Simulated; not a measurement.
# PbO2 (PbO2): a point defect seen from the nuclei (O vacancy), part 2 of 4

Aim: the field gradients at and around a point defect: O vacancy in PbO2 (PbO2), cell charge +2. The cell is a supercell built from a structure deposited in the COD (listed for 16.0 GPa). Planned: a single point, then a relaxation, then a check of ecutrho_ratio with chi_scale.

DFT, PBE, plane-wave PAW, default files, scalar-relativistic, as far as a step names no other. Earlier steps stand in the parts before.

## 3. Ions relaxed

input.yaml: that of step 2 with these lines changed.

```diff
@@ -42 +42,4 @@
   efg: { quadrupole_moments_barn: { O: -0.02558 }, contact_densities: true }
+relax:
+  f_tol: 0.03
+  max_steps: 40
```

Started as:

```console
> dft run input.yaml --threads 1 --pin off --max-ram 2560MiB --backend cpu --events-out ev --progress --plain --runs-dir out
```

Log:

```text
Warning: output.stress: scf.convergence.dr2_threshold = 1e-7 eV (the SCF's general default) is looser than the 2.3e-9 eV advised for a printed stress (1e-10 eV for each atom of the cell: 23). What an SCF threshold leaves in a stress goes as its square root, and in the free energy as the threshold itself, and one threshold admits the most on a small cell: of the crystals measured, under no hybrid functional and no lock of the moments, on runs that ended without the residual-converged pass, on stresses that held no estimate of that error, the worst erred by over 100 MPa in a component at 1e-7 eV an atom and by under 5 at 1e-10. Every solve of this run answers to scf.convergence.dr2_threshold, and the tensor of one is reported: a single SCF on the reported geometry and on this run's grids (its basis.xc_grid and basis.ecutrho_ratio typed), with scf.convergence.dr2_threshold at 2.3e-9 eV or tighter, prints it and tightens no other solve. Else set scf.convergence.dr2_threshold to 2.3e-9 eV or tighter. The threshold is an SCF's pass mark: one that does not reach it within its budget of iterations ends unconverged, or closes short of it on a stop that the run arms, and scf.convergence.dr2_threshold's page says what that costs each kind of run
Warning: RAYON_NUM_THREADS=1 ignored (pool sized by the plan → 1); use --threads N
Pb: output.efg is read without spin–orbit coupling, which moves field gradients at and beside such atoms by some per cent and up to a factor of two; PAW files take it under magnetization.noncollinear and magnetization.spin_orbit
Engine: dft, aarch64-unknown-linux-gnu
Pseudopotentials: kind: paw
Pseudopotential: Pb, paw, valence charge 14, recommended cutoff 420 eV (normal), Pb.paw
Pseudopotential: O, paw, valence charge 6, recommended cutoff 420 eV (normal), O.paw
Functional definition: PBE
  parameter kappa = 0.804
  parameter beta = 0.06672455060314922
  exchange = pbe_x(kappa = kappa, mu = beta*pi^2/3)
  correlation = pbe_c(beta = beta)
Crystal: 23 atoms, lattice volume = 271.593 Å³
Basis set: ecut = 420 eV, 5209 PW (Γ), exchange–correlation on 100×100×100 points (8 copies of the dense FFT grid, shifted against one another)
Bands: 123, of which v1, the nominal top of the filled ones, is band 100 counted from 1 (99 counted from 0)
Symmetry: 24 space group operations
Space group: F-43m (ITA 216), of the structure as read, at distance tolerance 6.5e-5 Å
k-points: 4 of 27 (time reversal used)
Non-local potential: Pb, projectors of the file, l = 0: 2, l = 1: 2, l = 2: 2, l = 3: 2
Non-local potential: O, projectors of the file, l = 0: 2, l = 1: 2, l = 2: 1
PAW form: soft (Blöchl's): semilocal exchange-correlation on the pseudo side does not see the compensation charge
PAW one-centre angular grid: Pb, 590 points (default); XC on 64 Gauss nodes
PAW one-centre angular grid: O, 110 points (default); XC on 64 Gauss nodes
Initial density: superposition of atomic densities (neutral atoms scaled as one to the charged cell's electrons: chi_scale 0, normalization atom), corrected by the library's trained network
Initial wavefunctions: pseudopotential atomic-orbital guess
Functional: x = pbe(κ = 0.804, μ = 0.2195149727645171), c = pbe(β = 0.06672455060314922)
SCF iter   1: F=—  HF=-103763.733095 eV  |F-HF|=—  |Δ(HF+E_count)|=         —  Δρ=2.08e-2  dr2=1.23e0  ethr=1.77e-3  ⟨swp⟩=6.5  Hψ=2287  notcnv=0  defer=37
preconditioner: auto → LDOS  [insulator: Δε(μ)=0.620 eV  Ē_g=16.652 eV  σ=0.010 eV  W_gap=0.92  n_scr=64 (ndim 8)  ℏωp=31.9 eV  f_vac=0.038  D(μ)=6.79/eV (n_scr^D=58)  ε∞_Penn≈4.7  β→1.0]
SCF iter   2: F=—  HF=-103763.622299 eV  |F-HF|=—  |Δ(HF+E_count)|=   1.11e-1  Δρ=1.88e-2  dr2=1.33e0  ethr=6.17e-4  ⟨swp⟩=4.0  Hψ=1040  notcnv=0  defer=56
SCF iter   3: F=—  HF=-103763.277478 eV  |F-HF|=—  |Δ(HF+E_count)|=   3.45e-1  Δρ=4.68e-3  dr2=1.25e-1  ethr=6.17e-4  ⟨swp⟩=3.5  Hψ=847  notcnv=0  defer=56
SCF iter   4: F=—  HF=-103763.254767 eV  |F-HF|=—  |Δ(HF+E_count)|=   2.27e-2  Δρ=2.29e-3  dr2=2.26e-2  ethr=6.25e-5  ⟨swp⟩=3.0  Hψ=941  notcnv=0  defer=56
SCF iter   5: F=—  HF=-103763.253002 eV  |F-HF|=—  |Δ(HF+E_count)|=   1.77e-3  Δρ=1.92e-3  dr2=1.25e-2  ethr=1.13e-5  ⟨swp⟩=2.2  Hψ=604  notcnv=0  defer=56
SCF iter   6: F=—  HF=-103763.250922 eV  |F-HF|=—  |Δ(HF+E_count)|=   2.08e-3  Δρ=9.03e-4  dr2=3.38e-3  ethr=6.24e-6  ⟨swp⟩=2.2  Hψ=625  notcnv=0  defer=57
SCF iter   7: F=—  HF=-103763.250361 eV  |F-HF|=—  |Δ(HF+E_count)|=   5.60e-4  Δρ=3.10e-4  dr2=3.50e-4  ethr=1.69e-6  ⟨swp⟩=2.2  Hψ=620  notcnv=0  defer=57
SCF iter   8: F=—  HF=-103763.250301 eV  |F-HF|=—  |Δ(HF+E_count)|=   6.02e-5  Δρ=1.37e-4  dr2=7.58e-5  ethr=1.75e-7  ⟨swp⟩=3.5  Hψ=1016  notcnv=0  defer=57
SCF iter   9: F=—  HF=-103763.250294 eV  |F-HF|=—  |Δ(HF+E_count)|=   7.41e-6  Δρ=7.51e-5  dr2=2.51e-5  ethr=1.12e-8  ⟨swp⟩=5.5  Hψ=1673  notcnv=0
SCF iter  10: F=-103763.250281 eV  HF=-103763.250292 eV  |F-HF|=1.07e-5  |Δ(HF+E_count)|=   2.19e-6  Δρ=4.66e-5  dr2=1.12e-5  ethr=1.12e-8  ⟨swp⟩=4.0  Hψ=1426  notcnv=0
SCF 1 converged in 10 iterations: F = -103763.250281 eV  dr2 = 1.12e-5
relax step   1: F+E_penalty+E_count = -103763.25028086 eV  Δ(F+E_penalty+E_count) = +0.000e0 eV  max|allowed force component| = 1.855e0 eV/Å  Δτ_max = 0.0000 Å  (10 SCF iters, dr2 threshold 2.25e-5 eV, accepted)
Initial density: handed on by an earlier stage of this run
Initial wavefunctions: those handed on with the density
iter 1 solved again at ethr=5.54e-4 eV; its pass at ethr=3.10e-3 eV (dr2=1.11e0 eV) is discarded
SCF iter   1: F=—  HF=-103764.634524 eV  |F-HF|=—  |Δ(HF+E_count)|=         —  Δρ=2.53e-2  dr2=1.12e0  ethr=5.54e-4  ⟨swp⟩=2.0  Hψ=2509  notcnv=0  defer=9
preconditioner: auto → LDOS  [insulator: Δε(μ)=0.963 eV  Ē_g=16.667 eV  σ=0.010 eV  W_gap=0.93  n_scr=64 (ndim 8)  ℏωp=31.9 eV  f_vac=0.054  D(μ)=6.91/eV (n_scr^D=58)  ε∞_Penn≈4.7  β→1.0]
SCF iter   2: F=—  HF=-103764.571360 eV  |F-HF|=—  |Δ(HF+E_count)|=   6.32e-2  Δρ=2.13e-2  dr2=1.32e0  ethr=5.54e-4  ⟨swp⟩=3.0  Hψ=927  notcnv=0  defer=9
SCF iter   3: F=—  HF=-103764.359169 eV  |F-HF|=—  |Δ(HF+E_count)|=   2.12e-1  Δρ=1.54e-2  dr2=7.68e-1  ethr=5.54e-4  ⟨swp⟩=3.0  Hψ=996  notcnv=0  defer=59
SCF iter   4: F=—  HF=-103764.253302 eV  |F-HF|=—  |Δ(HF+E_count)|=   1.06e-1  Δρ=2.82e-3  dr2=2.23e-2  ethr=3.84e-4  ⟨swp⟩=2.0  Hψ=713  notcnv=0  defer=59
SCF iter   5: F=—  HF=-103764.248605 eV  |F-HF|=—  |Δ(HF+E_count)|=   4.70e-3  Δρ=1.06e-3  dr2=3.45e-3  ethr=1.12e-5  ⟨swp⟩=3.2  Hψ=955  notcnv=0  defer=59
SCF iter   6: F=—  HF=-103764.248315 eV  |F-HF|=—  |Δ(HF+E_count)|=   2.90e-4  Δρ=3.88e-4  dr2=4.80e-4  ethr=1.72e-6  ⟨swp⟩=2.0  Hψ=568  notcnv=0  defer=59
SCF iter   7: F=—  HF=-103764.248253 eV  |F-HF|=—  |Δ(HF+E_count)|=   6.20e-5  Δρ=1.62e-4  dr2=7.57e-5  ethr=5.00e-8  ⟨swp⟩=4.8  Hψ=2161  notcnv=0
SCF iter   8: F=-103764.248241 eV  HF=-103764.248244 eV  |F-HF|=2.93e-6  |Δ(HF+E_count)|=   9.13e-6  Δρ=4.15e-5  dr2=4.51e-6  ethr=3.78e-8  ⟨swp⟩=4.5  Hψ=1501  notcnv=0
SCF 2 converged in 8 iterations: F = -103764.248241 eV  dr2 = 4.51e-6
relax step   2: F+E_penalty+E_count = -103764.24824115 eV  Δ(F+E_penalty+E_count) = -9.980e-1 eV  max|allowed force component| = 1.361e0 eV/Å  Δτ_max = 0.1514 Å  (8 SCF iters, dr2 threshold 1.00e-4 eV, accepted)
SCF iter   1: F=—  HF=-103764.622678 eV  |F-HF|=—  |Δ(HF+E_count)|=         —  Δρ=8.71e-3  dr2=1.55e-1  ethr=3.39e-4  ⟨swp⟩=6.0  Hψ=1462  notcnv=0  defer=50
preconditioner: auto → LDOS  [insulator: Δε(μ)=0.863 eV  Ē_g=16.612 eV  σ=0.010 eV  W_gap=0.93  n_scr=64 (ndim 8)  ℏωp=31.9 eV  f_vac=0.052  D(μ)=6.89/eV (n_scr^D=58)  ε∞_Penn≈4.7  β→1.0]
SCF iter   2: F=—  HF=-103764.654364 eV  |F-HF|=—  |Δ(HF+E_count)|=   3.17e-2  Δρ=9.18e-3  dr2=3.77e-1  ethr=7.74e-5  ⟨swp⟩=3.2  Hψ=1033  notcnv=0  defer=59  recentre
SCF iter   3: F=—  HF=-103764.580741 eV  |F-HF|=—  |Δ(HF+E_count)|=   7.36e-2  Δρ=4.63e-3  dr2=7.01e-2  ethr=7.74e-5  ⟨swp⟩=3.0  Hψ=933  notcnv=0  defer=59
SCF iter   4: F=—  HF=-103764.569443 eV  |F-HF|=—  |Δ(HF+E_count)|=   1.13e-2  Δρ=1.05e-3  dr2=2.72e-3  ethr=3.50e-5  ⟨swp⟩=2.8  Hψ=745  notcnv=0  defer=59
SCF iter   5: F=—  HF=-103764.569050 eV  |F-HF|=—  |Δ(HF+E_count)|=   3.93e-4  Δρ=3.16e-4  dr2=2.50e-4  ethr=1.36e-6  ⟨swp⟩=3.0  Hψ=863  notcnv=0  defer=59
SCF iter   6: F=—  HF=-103764.569066 eV  |F-HF|=—  |Δ(HF+E_count)|=   1.55e-5  Δρ=1.33e-4  dr2=5.29e-5  ethr=5.00e-8  ⟨swp⟩=4.0  Hψ=2005  notcnv=0
SCF iter   7: F=-103764.569052 eV  HF=-103764.569058 eV  |F-HF|=6.86e-6  |Δ(HF+E_count)|=   7.11e-6  Δρ=4.64e-5  dr2=8.14e-6  ethr=2.64e-8  ⟨swp⟩=4.0  Hψ=1477  notcnv=0
SCF 3 converged in 7 iterations: F = -103764.569052 eV  dr2 = 8.14e-6
relax step   3: F+E_penalty+E_count = -103764.56905163 eV  Δ(F+E_penalty+E_count) = -3.208e-1 eV  max|allowed force component| = 2.799e-1 eV/Å  Δτ_max = 0.0515 Å  (7 SCF iters, dr2 threshold 1.00e-4 eV, accepted)
[... 9 lines left out ...]
relax step   4: F+E_penalty+E_count = -103764.59957506 eV  Δ(F+E_penalty+E_count) = -3.052e-2 eV  max|allowed force component| = 6.914e-2 eV/Å  Δτ_max = 0.0245 Å  (7 SCF iters, dr2 threshold 4.90e-6 eV, accepted)
SCF iter   1: F=—  HF=-103764.601703 eV  |F-HF|=—  |Δ(HF+E_count)|=         —  Δρ=8.37e-4  dr2=1.82e-3  ethr=9.62e-6  ⟨swp⟩=4.5  Hψ=1109  notcnv=0  defer=59
preconditioner: auto → LDOS  [insulator: Δε(μ)=0.838 eV  Ē_g=16.613 eV  σ=0.010 eV  W_gap=0.92  n_scr=64 (ndim 8)  ℏωp=31.9 eV  f_vac=0.051  D(μ)=6.88/eV (n_scr^D=58)  ε∞_Penn≈4.7  β→1.0]
SCF iter   2: F=—  HF=-103764.602383 eV  |F-HF|=—  |Δ(HF+E_count)|=   6.81e-4  Δρ=1.19e-3  dr2=6.16e-3  ethr=9.09e-7  ⟨swp⟩=2.5  Hψ=1022  notcnv=0  defer=59
SCF iter   3: F=—  HF=-103764.601542 eV  |F-HF|=—  |Δ(HF+E_count)|=   8.42e-4  Δρ=7.40e-4  dr2=1.75e-3  ethr=9.09e-7  ⟨swp⟩=3.0  Hψ=976  notcnv=0  defer=59
SCF iter   4: F=—  HF=-103764.601256 eV  |F-HF|=—  |Δ(HF+E_count)|=   2.86e-4  Δρ=8.23e-5  dr2=4.61e-5  ethr=8.77e-7  ⟨swp⟩=2.2  Hψ=764  notcnv=0  defer=59
SCF iter   5: F=—  HF=-103764.600871 eV  |F-HF|=—  |Δ(HF+E_count)|=   3.85e-4  Δρ=2.84e-5  dr2=2.98e-6  ethr=2.31e-8  ⟨swp⟩=2.8  Hψ=808  notcnv=0  defer=59
SCF iter   6: F=—  HF=-103764.600871 eV  |F-HF|=—  |Δ(HF+E_count)|=   3.62e-7  Δρ=8.14e-6  dr2=2.69e-7  ethr=1.49e-9  ⟨swp⟩=2.5  Hψ=814  notcnv=0  defer=59
SCF iter   7: F=-103764.600871 eV  HF=-103764.600871 eV  |F-HF|=4.70e-8  |Δ(HF+E_count)|=   5.56e-8  Δρ=4.36e-6  dr2=5.55e-8  ethr=5.00e-11  ⟨swp⟩=5.8  Hψ=1893  notcnv=0
SCF 5 converged in 7 iterations: F = -103764.600871 eV  dr2 = 5.55e-8
relax step   5: F+E_penalty+E_count = -103764.60087082 eV  Δ(F+E_penalty+E_count) = -1.296e-3 eV  max|allowed force component| = 9.779e-4 eV/Å  Δτ_max = 0.0039 Å  (7 SCF iters, accepted)
NSCF: frozen V_eff on 4 k-points
the band table was solved once a step of the walk had ended and its energy, with any forces and stress, was formed, with the checks that follow a solve (2407 applications of the Hamiltonian). They found nothing against the state; the energy, forces and stress were not computed again (output.eigenvalues in the input reference)
SCF converged after 7 iterations
Free energy (F): -103764.600871 eV
Harris-Foulkes:  -103764.600871 eV  (|F-HF|=4.70e-8)
Internal energy: -103764.598185 eV  (E = F + TS)
E sigma→0 (E₀):  -103764.599528 eV
Entropy (-TS):   -0.002686 eV (-0.117 meV/atom)
Fermi energy:    11.841320 eV
--- Per-component energies (eV) ---
  E_band       = 329.061146
  E_kinetic    = 4979.689194
  E_local      = -11088.403183  (includes V_loc(G=0)·N_el)
  E_nonlocal   = 3568.284318
  E_hartree    = 4337.012197
  E_xc         = -2827.138034
  E_vxc        = -2421.519158  (∫ρ·V_xc dr)
  E_paw        = -85723.931568  (= ΣΔE_a)
  E_vpaw       = -3383.051249  (= ΣTr[D̂ρ^β])
  E_aug_tail   = 0.036466  (compensation charges beyond the density's cutoff)
  E_ewald      = -17010.147574
  E_smearing   = -0.002686  (= −TS)
  E_closure    = -0.000000  (closes the sum)
  E_deformation_potential = 39.659775  (in the stress; not in F)
  Σ components = -103764.600871   (vs F -103764.600871, Δ=0.00e0)
--- Forces (eV/Å), atoms counted from 1 ---
  atom   1  Pb     0.00097791     0.00097791     0.00097791
  atom   2  Pb    -0.00097791    -0.00097791     0.00097791
  atom   3  Pb    -0.00097791     0.00097791    -0.00097791
  atom   4  Pb    -0.00037510     0.00037510     0.00037510
  atom   5  Pb     0.00097791    -0.00097791    -0.00097791
  atom   6  Pb     0.00037510    -0.00037510     0.00037510
  atom   7  Pb     0.00037510     0.00037510    -0.00037510
  atom   8  Pb    -0.00037510    -0.00037510    -0.00037510
  atom   9  O      0.00000000    -0.00000000    -0.00095854
  atom  10  O      0.00000000    -0.00095854    -0.00000000
  atom  11  O      0.00095854    -0.00000000     0.00000000
  atom  12  O     -0.00095854    -0.00000000     0.00000000
  atom  13  O      0.00000000     0.00095854     0.00000000
  atom  14  O      0.00000000    -0.00000000     0.00095854
  atom  15  O      0.00000000    -0.00000000     0.00000000
  atom  16  O     -0.00000000     0.00000000     0.00000000
  atom  17  O     -0.00000000    -0.00000000     0.00014188
  atom  18  O     -0.00000000     0.00014188    -0.00000000
  atom  19  O     -0.00014188     0.00000000     0.00000000
  atom  20  O      0.00014188    -0.00000000     0.00000000
  atom  21  O     -0.00000000    -0.00014188     0.00000000
  atom  22  O     -0.00000000     0.00000000    -0.00014188
  atom  23  O      0.00000000    -0.00000000     0.00000000
  max |Σ_I F_I| component: 7.65e-18 eV/Å
--- Stress (GPa, compression-positive) ---
       28.953784      -0.000000      -0.000000
       -0.000000      28.953784       0.000000
       -0.000000       0.000000      28.953784
  P = ⅓ Tr σ = 28.9538 GPa (289.538 kbar)
--- PAW observables at the nuclei: V_zz in 10²¹ V/m², potentials from the cell's mean, atoms counted from 1 ---
  atom   1  Pb V_zz =   +11.402723   η = 0.0000   by run symmetry: allowed
            electrostatic potential = -17484.695621 V   contact ρ = 16531334.557047 e/Å³
  atom   2  Pb V_zz =   +11.402723   η = 0.0000   by run symmetry: allowed
            electrostatic potential = -17484.695621 V   contact ρ = 16531334.557047 e/Å³
  atom   3  Pb V_zz =   +11.402723   η = 0.0000   by run symmetry: allowed
            electrostatic potential = -17484.695621 V   contact ρ = 16531334.557047 e/Å³
  atom   4  Pb V_zz =    -1.534521   η = 0.0000   by run symmetry: allowed
            electrostatic potential = -17484.339320 V   contact ρ = 16531353.367639 e/Å³
  atom   5  Pb V_zz =   +11.402723   η = 0.0000   by run symmetry: allowed
            electrostatic potential = -17484.695621 V   contact ρ = 16531334.557047 e/Å³
  atom   6  Pb V_zz =    -1.534521   η = 0.0000   by run symmetry: allowed
            electrostatic potential = -17484.339320 V   contact ρ = 16531353.367639 e/Å³
  atom   7  Pb V_zz =    -1.534521   η = 0.0000   by run symmetry: allowed
            electrostatic potential = -17484.339320 V   contact ρ = 16531353.367639 e/Å³
  atom   8  Pb V_zz =    -1.534521   η = 0.0000   by run symmetry: allowed
            electrostatic potential = -17484.339320 V   contact ρ = 16531353.367639 e/Å³
  atom   9  O  V_zz =    +2.373747   η = 0.7592   by run symmetry: allowed   C_q = -1.4682 MHz
            electrostatic potential = -631.552929 V   contact ρ = 2160.155687 e/Å³
  atom  10  O  V_zz =    +2.373747   η = 0.7592   by run symmetry: allowed   C_q = -1.4682 MHz
            electrostatic potential = -631.552929 V   contact ρ = 2160.155687 e/Å³
  atom  11  O  V_zz =    +2.373747   η = 0.7592   by run symmetry: allowed   C_q = -1.4682 MHz
            electrostatic potential = -631.552929 V   contact ρ = 2160.155687 e/Å³
  atom  12  O  V_zz =    +2.373747   η = 0.7592   by run symmetry: allowed   C_q = -1.4682 MHz
            electrostatic potential = -631.552929 V   contact ρ = 2160.155687 e/Å³
  atom  13  O  V_zz =    +2.373747   η = 0.7592   by run symmetry: allowed   C_q = -1.4682 MHz
            electrostatic potential = -631.552929 V   contact ρ = 2160.155687 e/Å³
  atom  14  O  V_zz =    +2.373747   η = 0.7592   by run symmetry: allowed   C_q = -1.4682 MHz
            electrostatic potential = -631.552929 V   contact ρ = 2160.155687 e/Å³
  atom  15  O  V_zz =    +0.000000   η = 0.0000   by run symmetry: forbidden   C_q = -0.0000 MHz
            electrostatic potential = -630.540771 V   contact ρ = 2160.690026 e/Å³
  atom  16  O  V_zz =    +0.000000   η = 0.0000   by run symmetry: forbidden   C_q = -0.0000 MHz
            electrostatic potential = -631.624619 V   contact ρ = 2159.902271 e/Å³
  atom  17  O  V_zz =    -4.844222   η = 0.2659   by run symmetry: allowed   C_q = +2.9963 MHz
            electrostatic potential = -631.266675 V   contact ρ = 2160.414888 e/Å³
  atom  18  O  V_zz =    -4.844222   η = 0.2659   by run symmetry: allowed   C_q = +2.9963 MHz
            electrostatic potential = -631.266675 V   contact ρ = 2160.414888 e/Å³
  atom  19  O  V_zz =    -4.844222   η = 0.2659   by run symmetry: allowed   C_q = +2.9963 MHz
            electrostatic potential = -631.266675 V   contact ρ = 2160.414888 e/Å³
  atom  20  O  V_zz =    -4.844222   η = 0.2659   by run symmetry: allowed   C_q = +2.9963 MHz
            electrostatic potential = -631.266675 V   contact ρ = 2160.414888 e/Å³
  atom  21  O  V_zz =    -4.844222   η = 0.2659   by run symmetry: allowed   C_q = +2.9963 MHz
            electrostatic potential = -631.266675 V   contact ρ = 2160.414888 e/Å³
  atom  22  O  V_zz =    -4.844222   η = 0.2659   by run symmetry: allowed   C_q = +2.9963 MHz
            electrostatic potential = -631.266675 V   contact ρ = 2160.414888 e/Å³
  atom  23  O  V_zz =    +0.000000   η = 0.0000   by run symmetry: forbidden   C_q = -0.0000 MHz
            electrostatic potential = -631.524854 V   contact ρ = 2159.263320 e/Å³
--- Band table (eV) ---
[... 4 lines left out ...]
--- Relaxed structure (5 steps of the walk, 5 accepted, 0 SCFs on fresh bases) ---
  F+E_penalty+E_count = -103764.60087082 eV   max|allowed force component| = 9.779e-4 eV/Å
  atoms:
    - { symbol: Pb, position: [-0.0037578005845520204, -0.003757800584552018, -0.0037578005845520157] }
    - { symbol: Pb, position: [-0.0037578005845520165, -0.0037578005845520165, 0.5112734017536561] }
    - { symbol: Pb, position: [-0.0037578005845519957, 0.5112734017536561, -0.0037578005845519957] }
    - { symbol: Pb, position: [0.005448636578832267, 0.4981837878070559, 0.4981837878070559] }
    - { symbol: Pb, position: [0.5112734017536561, -0.0037578005845519957, -0.0037578005845519957] }
    - { symbol: Pb, position: [0.4981837878070559, 0.005448636578832267, 0.4981837878070559] }
    - { symbol: Pb, position: [0.4981837878070559, 0.4981837878070559, 0.005448636578832267] }
    - { symbol: Pb, position: [0.4981837878070559, 0.4981837878070559, 0.4981837878070559] }
    - { symbol: O, position: [0.12530364939372762, 0.12530364939372762, 0.6246963506062725] }
    - { symbol: O, position: [0.12530364939372762, 0.6246963506062725, 0.12530364939372757] }
    - { symbol: O, position: [0.12530364939372762, 0.6246963506062725, 0.6246963506062726] }
    - { symbol: O, position: [0.6246963506062725, 0.12530364939372762, 0.12530364939372757] }
    - { symbol: O, position: [0.6246963506062725, 0.12530364939372762, 0.6246963506062726] }
    - { symbol: O, position: [0.6246963506062725, 0.6246963506062725, 0.12530364939372762] }
    - { symbol: O, position: [0.6250000000000001, 0.6250000000000001, 0.6250000000000001] }
    - { symbol: O, position: [0.375, 0.375, 0.375] }
    - { symbol: O, position: [0.3569348913978981, 0.3569348913978981, 0.893065108602102] }
    - { symbol: O, position: [0.3569348913978981, 0.893065108602102, 0.356934891397898] }
    - { symbol: O, position: [0.356934891397898, 0.893065108602102, 0.893065108602102] }
    - { symbol: O, position: [0.893065108602102, 0.3569348913978981, 0.356934891397898] }
    - { symbol: O, position: [0.893065108602102, 0.356934891397898, 0.893065108602102] }
    - { symbol: O, position: [0.893065108602102, 0.893065108602102, 0.356934891397898] }
    - { symbol: O, position: [0.8750000000000001, 0.8750000000000001, 0.8750000000000001] }
--- Löwdin populations: 23 sites ---
  site symbol       q [e]
     0     Pb     12.3599
     1     Pb     12.3599
     2     Pb     12.3599
     3     Pb     12.3653
     4     Pb     12.3599
     5     Pb     12.3653
     6     Pb     12.3653
     7     Pb     12.3653
     8      O      6.6690
     9      O      6.6690
    10      O      6.6690
    11      O      6.6690
    12      O      6.6690
    13      O      6.6690
    14      O      6.6343
    15      O      6.6743
    16      O      6.6657
    17      O      6.6657
    18      O      6.6657
    19      O      6.6657
    20      O      6.6657
    21      O      6.6657
    22      O      6.7017
  spilling = 0.005405 (of n_electrons = 200.000000)
```

Run time: 1.7 min. Hardware: 1 thread of an Arm CPU, shared host; peak memory 0.63 GiB.

Step by step:

| step | energy change (eV) | largest force component (eV/Å) |
| --- | --- | --- |
| 1 | 0.0000 | 1.855 |
| 2 | -0.9980 | 1.361 |
| 3 | -1.3188 | 0.280 |
| 4 | -1.3493 | 0.069 |
| 5 | -1.3506 | 0.001 |

Atom 18 and its like (O) moved farthest, 0.186 Å; the mean move was 0.067 Å.

The run ends with no gap over 0.1 eV on the mesh, largest force 0.002 eV/Å, pressure 29.0 GPa.

What changed since step 2 (V_zz in 10²¹ V/m²):

| site | atoms | V_zz, PBE | V_zz, PBE relaxed | η, PBE | η, PBE relaxed |
| --- | --- | --- | --- | --- | --- |
| Pb1 | 1, 2, 3, … | 15.74 | 11.40 | 0.00 | 0.00 |
| O17 | 17, 18, 19, … | 5.55 | -4.84 | 0.44 | 0.27 |
| O9 | 9, 10, 11, … | -0.90 | 2.37 | 0.14 | 0.76 |
| Pb4 | 4, 6, 7, … | -0.30 | -1.53 | 0.00 | 0.00 |
| O16 | 16 | 0.00 | 0.00 | – | – |
| O23 | 23 | 0.00 | 0.00 | – | – |
| O15 | 15 | 0.00 | 0.00 | – | – |

The printed gradients, by site:

| site | atoms | distance from the defect (Å) | V_zz (10²¹ V/m²) | η | C_Q (MHz) |
| --- | --- | --- | --- | --- | --- |
| Pb1 | 1, 2, 3, 5 | 2.29 | 11.40 | 0.00 | – |
| O17 | 17, 18, 19, 20, … | 2.38 | -4.84 | 0.27 | 3.00 (¹⁷O) |
| O9 | 9, 10, 11, 12, … | 3.63 | 2.37 | 0.76 | -1.47 (¹⁷O) |
| Pb4 | 4, 6, 7, 8 | 4.26 | -1.53 | 0.00 | – |
| O16 | 16 | 4.45 | 0.00 | – | 0 (¹⁷O) |
| O23 | 23 | 4.45 | 0.00 | – | 0 (¹⁷O) |
| O15 | 15 | 5.14 | 0.00 | – | 0 (¹⁷O) |

Direction of the V_zz axis (Cartesian unit vector):

| site | atom | x | y | z |
| --- | --- | --- | --- | --- |
| Pb1 | 1 | 0.58 | 0.58 | 0.58 |
| Pb4 | 4 | -0.58 | 0.58 | 0.58 |
| O9 | 9 | 0.71 | -0.71 | 0.00 |
| O17 | 17 | 0.71 | 0.71 | 0.00 |

The sizes of the gradients above 0.15 moved by 95 % in the median, over a factor of two at the site that moves most (small gradients counted from 0.15; Pb4, -0.30 to -1.53), with a change of sign at O17, O9.

[end of part 2 of 4]
